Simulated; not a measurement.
# VSi2: single points about a listed cell

A set of self-consistent runs on VSi2 under further strains and shifts, swapped elements, to map its energy surface near the listed cell.

Computed with an electronic-structure code (DFT PBE, scalar-relativistic, plane waves, PAW, unless a step's input says otherwise).

1 further run of the same task is left out (it didn't finish).

**1. Starting point**

It takes space group P6_422 (No. 181, hexagonal). The conventional cell has a = 4.573 Å, b = 4.573 Å, c = 6.374 Å, α = 90.00°, β = 90.00°, γ = 120.00°. V (site symmetry 222) has 10 Si at 2.51 to 2.67 Å as nearest neighbours. Around Si (site symmetry 2) lie 5 Si at 2.48 to 2.67 Å and 5 V at 2.51 to 2.67 Å.

Coordinates:

```cif
data_structure
_symmetry_space_group_name_H-M 'P6_422'
_symmetry_Int_Tables_number 181
_cell_length_a 4.5726
_cell_length_b 4.5726
_cell_length_c 6.3744
_cell_angle_alpha 90.000
_cell_angle_beta 90.000
_cell_angle_gamma 120.000
_cell_volume 115.42
loop_
_atom_site_label
_atom_site_type_symbol
_atom_site_symmetry_multiplicity
_atom_site_Wyckoff_symbol
_atom_site_fract_x
_atom_site_fract_y
_atom_site_fract_z
_atom_site_occupancy
V1 V 3 c 0.50000 0.00000 0.00000 1
Si1 Si 6 i 0.16260 0.32520 0.00000 1
```

The structure comes from the Crystallography Open Database.

**2. One element swapped, cell strained: Si → Sn, first probe**

Against the listed cell: Sn takes all sites of Si, and lengths are scaled by 1.090 as a first guess of the size; strain xx, yy, zz, yz, xz, xy = +2.6, +2.6, -0.4, +0.0, +0.0, +0.0 %; atoms moved by 0.25 Å root mean square, at most 0.31 Å.

File input.yaml:

```yaml
crystal:
  lattice:
    - [5.11294208, 0.0, 0.0]
    - [-2.55647104, 4.4279377293, 0.0]
    - [0.0, 0.0, 6.9192920752]
  atoms:
    - { symbol: V, position: [0.5, 0.0, 0.0], spin: 2.0 }
    - { symbol: V, position: [0.5, 0.5, 0.6666666667], spin: 2.0 }
    - { symbol: V, position: [0.0, 0.5, 0.3333333333], spin: 2.0 }
    - { symbol: Sn, position: [0.1239400127, 0.2478800254, 0.0] }
    - { symbol: Sn, position: [0.8760599873, 0.1239400127, 0.6666666667] }
    - { symbol: Sn, position: [0.7521199746, 0.8760599873, 0.3333333333] }
    - { symbol: Sn, position: [0.8760599873, 0.7521199746, 0.0] }
    - { symbol: Sn, position: [0.1239400127, 0.8760599873, 0.6666666667] }
    - { symbol: Sn, position: [0.2478800254, 0.1239400127, 0.3333333333] }
basis:
  ecutwfc: 420
kpoints:
  mp_grid: { grid: [6, 6, 4] }
hamiltonian:
  xc: pbe
scf:
  occupations: { method: gaussian, width: 0.1 }
  lower_state_search: "off"
output:
  forces: true
  stress: true
  eigenvalues: true
  populations: true
magnetization:
  spin_polarized: true
```

Command:

```sh
dft run input.yaml --threads 2 --pin off --max-ram 2662MiB --backend cpu --events-out ev --progress --plain --runs-dir out
```

Output (excerpt; [...] marks lines left out):

```text
[...]
SCF converged after 26 iterations
Magnetization: 0.2430 μB (61.6215 up, 61.3785 down)
Absolute magnetization: 0.3070 μB (∫|ρ↑−ρ↓|, with the PAW one-centre terms)
Spin contamination: 0.0029 ħ² per cell (⟨S²⟩ above its minimum at these occupations)
[...]
Free energy (F): -44865.476855 eV
[...]
E sigma→0 (E₀):  -44865.463433 eV
Entropy (-TS):   -0.026845 eV (-2.983 meV/atom)
Fermi energy:    16.871401 eV
[...]
--- Forces (eV/Å), atoms counted from 1 ---
  atom   1  V      0.00000000     0.00000000    -0.00000000
  atom   2  V      0.00000000     0.00000000     0.00000000
  atom   3  V      0.00000000     0.00000000     0.00000000
  atom   4  Sn     0.00000000    16.25465651     0.00000000
  atom   5  Sn   -14.07694547     8.12732826     0.00000000
  atom   6  Sn   -14.07694547    -8.12732826    -0.00000000
  atom   7  Sn     0.00000000   -16.25465651     0.00000000
  atom   8  Sn    14.07694547    -8.12732826     0.00000000
[...]
--- Stress (GPa, compression-positive) ---
       50.273943       0.000000       0.000000
        0.000000      50.273943      -0.000000
        0.000000       0.000000      51.157208
  P = ⅓ Tr σ = 50.5684 GPa (505.684 kbar)
--- Band table (eV; the first three rows and the last of 42) ---
[...]
--- Löwdin populations: 9 sites ---
  site symbol       q [e]    m [muB]
     0      V     12.6178     0.0952
     1      V     12.6178     0.0952
     2      V     12.6178     0.0952
     3     Sn     14.0677    -0.0074
     4     Sn     14.0677    -0.0074
     5     Sn     14.0677    -0.0074
     6     Sn     14.0677    -0.0074
     7     Sn     14.0677    -0.0074
     8     Sn     14.0677    -0.0074
  spilling = 0.006018 (of n_electrons = 123.000000)
```

It took 48 s on 2 threads of an x86-64 CPU, shared host; peak memory 0.72 GiB.

By site:

```csv
atom,moment in the atom's sphere (μB),Löwdin electrons
V1,0.08,12.62
V2,0.08,12.62
V3,0.08,12.62
Sn4,0.00,14.07
Sn5,0.00,14.07
Sn6,0.00,14.07
Sn7,0.00,14.07
Sn8,0.00,14.07
Sn9,0.00,14.07
```

The Löwdin counts miss 0.74 of the 123 electrons, which the atomic orbitals do not span, so they are no charges.

**3. One element swapped, cell strained: Si → Sn**

Changes to input.yaml since step 2:

```diff
@@ -6,5 +6,5 @@
   atoms:
-    - { symbol: V, position: [0.5, 0.0, 0.0], spin: 2.0 }
-    - { symbol: V, position: [0.5, 0.5, 0.6666666667], spin: 2.0 }
-    - { symbol: V, position: [0.0, 0.5, 0.3333333333], spin: 2.0 }
+    - { symbol: V, position: [0.5, 0.0, 0.0], spin: 0.16 }
+    - { symbol: V, position: [0.5, 0.5, 0.6666666667], spin: 0.16 }
+    - { symbol: V, position: [0.0, 0.5, 0.3333333333], spin: 0.16 }
     - { symbol: Sn, position: [0.1239400127, 0.2478800254, 0.0] }
@@ -18,3 +18,3 @@
 kpoints:
-  mp_grid: { grid: [6, 6, 4] }
+  mp_grid: { grid: [9, 9, 6] }
 hamiltonian:
@@ -23,3 +23,2 @@
   occupations: { method: gaussian, width: 0.1 }
-  lower_state_search: "off"
 output:
```

Command:

```sh
dft run input.yaml --threads 2 --pin off --max-ram 2662MiB --backend cpu --events-out ev --progress --plain --runs-dir out
```

Output (excerpt; [...] marks lines left out):

```text
Warning: RAYON_NUM_THREADS=2 ignored (pool sized by the plan → 2); use --threads N
[...]
Pseudopotentials: kind: paw
Pseudopotential: V, paw, valence charge 13, recommended cutoff 420 eV (normal), V.paw
Pseudopotential: Sn, paw, valence charge 14, recommended cutoff 420 eV (normal), Sn.paw
Functional definition: PBE
[...]
Crystal: 9 atoms, lattice volume = 156.651 Å³
Basis set: ecut = 420 eV, 3113 PW (Γ), exchange–correlation on 72×72×96 points (8 copies of the dense FFT grid, shifted against one another)
Bands: 75, of which v1, the nominal top of the filled ones, is band 62 counted from 1 (61 counted from 0)
Symmetry: 12 space group operations
Space group: P6422 (ITA 181), of the structure as read, at distance tolerance 5.4e-5 Å
Magnetic group: BNS 181.173 (UNI 1403), of the structure as read, at distance tolerance 5.4e-5 Å
k-points: 48 of 486 (time reversal used)
[...]
Starting moments: Σ|m| = 0.48 μB on 3 of 9 sites
[...]
WARN: the starting moments were not kept: the SCF closed with an absolute magnetisation of 1.9e-5 μB, where they sum to 0.48 μB in size (3 sites). That is at most 0.1 of that sum. Measured as dr2_m measures the in/out step, that magnetisation stands 6.8e-11 eV from none, at or under the [...]
--- Forces (eV/Å), atoms counted from 1 ---
  atom   1  V      0.00000000     0.00000000    -0.00000000
  atom   2  V      0.00000000     0.00000000     0.00000000
  atom   3  V     -0.00000000     0.00000000     0.00000000
  atom   4  Sn     0.00000000    16.25481505    -0.00000000
  atom   5  Sn   -14.07708277     8.12740753     0.00000000
  atom   6  Sn   -14.07708277    -8.12740753    -0.00000000
  atom   7  Sn     0.00000000   -16.25481505     0.00000000
  atom   8  Sn    14.07708277    -8.12740753     0.00000000
[...]
--- Stress (GPa, compression-positive) ---
       50.291803       0.000000      -0.000000
        0.000000      50.291803       0.000000
        0.000000       0.000000      51.084542
  P = ⅓ Tr σ = 50.5560 GPa (505.560 kbar)
--- Band table (eV; the first three rows and the last of 96) ---
[...]
--- Löwdin populations: 9 sites ---
  site symbol       q [e]    m [muB]
     0      V     12.6177     0.0000
     1      V     12.6177     0.0000
     2      V     12.6177     0.0000
     3     Sn     14.0677    -0.0000
     4     Sn     14.0677    -0.0000
     5     Sn     14.0677    -0.0000
     6     Sn     14.0677    -0.0000
     7     Sn     14.0677    -0.0000
     8     Sn     14.0677    -0.0000
  spilling = 0.006020 (of n_electrons = 123.000000)
```

It took 2.8 min on 2 threads of an x86-64 CPU, shared host; peak memory 1 GiB.

Per atom:

```csv
atom,Löwdin electrons
V1,12.62
V2,12.62
V3,12.62
Sn4,14.07
Sn5,14.07
Sn6,14.07
Sn7,14.07
Sn8,14.07
Sn9,14.07
```

The Löwdin counts miss 0.74 of the 123 electrons, which the atomic orbitals do not span, so they are no charges.

**4. A distortion that keeps the symmetry**

The change: strain xx, yy, zz, yz, xz, xy = +1.7, +1.7, +7.7, +0.0, +0.0, +0.0 %; atoms moved by 0.25 Å root mean square, at most 0.31 Å.

File input.yaml:

```yaml
crystal:
  lattice:
    - [4.6514783361, 0.0, 0.0]
    - [-2.325739168, 4.0282984042, 0.0]
    - [0.0, 0.0, 6.8668224]
  atoms:
    - { symbol: V, position: [0.5, 0.0, 0.0] }
    - { symbol: V, position: [0.5, 0.5, 0.6666666667] }
    - { symbol: V, position: [0.0, 0.5, 0.3333333333] }
    - { symbol: Si, position: [0.1239400127, 0.2478800254, 0.0] }
    - { symbol: Si, position: [0.8760599873, 0.1239400127, 0.6666666667] }
    - { symbol: Si, position: [0.7521199746, 0.8760599873, 0.3333333333] }
    - { symbol: Si, position: [0.8760599873, 0.7521199746, 0.0] }
    - { symbol: Si, position: [0.1239400127, 0.8760599873, 0.6666666667] }
    - { symbol: Si, position: [0.2478800254, 0.1239400127, 0.3333333333] }
basis:
  ecutwfc: 420
kpoints:
  mp_grid: { grid: [9, 9, 6] }
hamiltonian:
  xc: pbe
scf:
  occupations: { method: gaussian, width: 0.1 }
output:
  forces: true
  stress: true
  eigenvalues: true
  populations: true
```

Command:

```sh
dft run input.yaml --threads 2 --pin off --max-ram 2662MiB --backend cpu --events-out ev --progress --plain --runs-dir out
```

Output (excerpt; [...] marks lines left out):

```text
Warning: RAYON_NUM_THREADS=2 ignored (pool sized by the plan → 2); use --threads N
[...]
[... 2 set-up lines as earlier in the session ...]
Pseudopotential: Si, paw, valence charge 4, recommended cutoff 420 eV (normal), Si.paw
[... 1 set-up line as earlier in the session ...]
[...]
Crystal: 9 atoms, lattice volume = 128.667 Å³
Basis set: ecut = 420 eV, 2525 PW (Γ), exchange–correlation on 64×64×96 points (8 copies of the dense FFT grid, shifted against one another)
Bands: 41, of which v1, the nominal top of the filled ones, is band 32 counted from 1 (31 counted from 0)
[... 1 set-up line as earlier in the session ...]
Space group: P6422 (ITA 181), of the structure as read, at distance tolerance 5.0e-5 Å
k-points: 48 of 486 (time reversal used)
[...]
  atom   1  V      0.00000000    -0.00000000     0.00000000
  atom   2  V      0.00000000     0.00000000     0.00000000
  atom   3  V      0.00000000     0.00000000     0.00000000
  atom   4  Si     0.00000000     8.61701758    -0.00000000
  atom   5  Si    -7.46255613     4.30850879    -0.00000000
  atom   6  Si    -7.46255613    -4.30850879     0.00000000
  atom   7  Si    -0.00000000    -8.61701758     0.00000000
  atom   8  Si     7.46255613    -4.30850879    -0.00000000
[...]
--- Stress (GPa, compression-positive) ---
       14.362250      -0.000000      -0.000000
       -0.000000      14.362250      -0.000000
        0.000000       0.000000     -17.449657
  P = ⅓ Tr σ = 3.7583 GPa (37.583 kbar)
--- Band table (eV; the first three rows and the last of 48) ---
[...]
--- Löwdin populations: 9 sites ---
  site symbol       q [e]
     0      V     12.5344
     1      V     12.5344
     2      V     12.5344
     3     Si      4.0856
     4     Si      4.0856
     5     Si      4.0856
     6     Si      4.0856
     7     Si      4.0856
     8     Si      4.0856
  spilling = 0.014017 (of n_electrons = 63.000000)
```

Run time: 8.7 s. Hardware: 2 threads of an x86-64 CPU, shared host; peak memory 0.53 GiB.

Site by site:

```csv
atom,Löwdin electrons
V1,12.53
V2,12.53
V3,12.53
Si4,4.09
Si5,4.09
Si6,4.09
Si7,4.09
Si8,4.09
Si9,4.09
```

The Löwdin counts miss 0.88 of the 63 electrons, which the atomic orbitals do not span, so they are no charges.

**5. Summary of results**

```
step                                         case  energy (meV/atom)  pressure (GPa)  largest force (eV/Å)  gap on the mesh (eV)
                         listed cell, run earlier                  0            -0.7                  0.02                  0.00
   3  one element swapped, cell strained: Si → Sn                n/a            50.6                 16.25                  0.00
   4         a distortion that keeps the symmetry             +761.6             3.8                  8.62                  0.00
```

Energies are counted from the listed cell, with the smearing taken to zero. Other atoms or functionals have another zero of energy (n/a). A gap of 0.00 means none on the mesh at this level.

What this shows: At the listed geometry the pressure is -0.7 GPa and the largest force 0.02 eV/Å: close to this functional's equilibrium. No comparable point lies below the listed cell. Where forces pass 15 eV/Å atoms stand far too close, the PAW spheres overlap strongly and those numbers are rough.
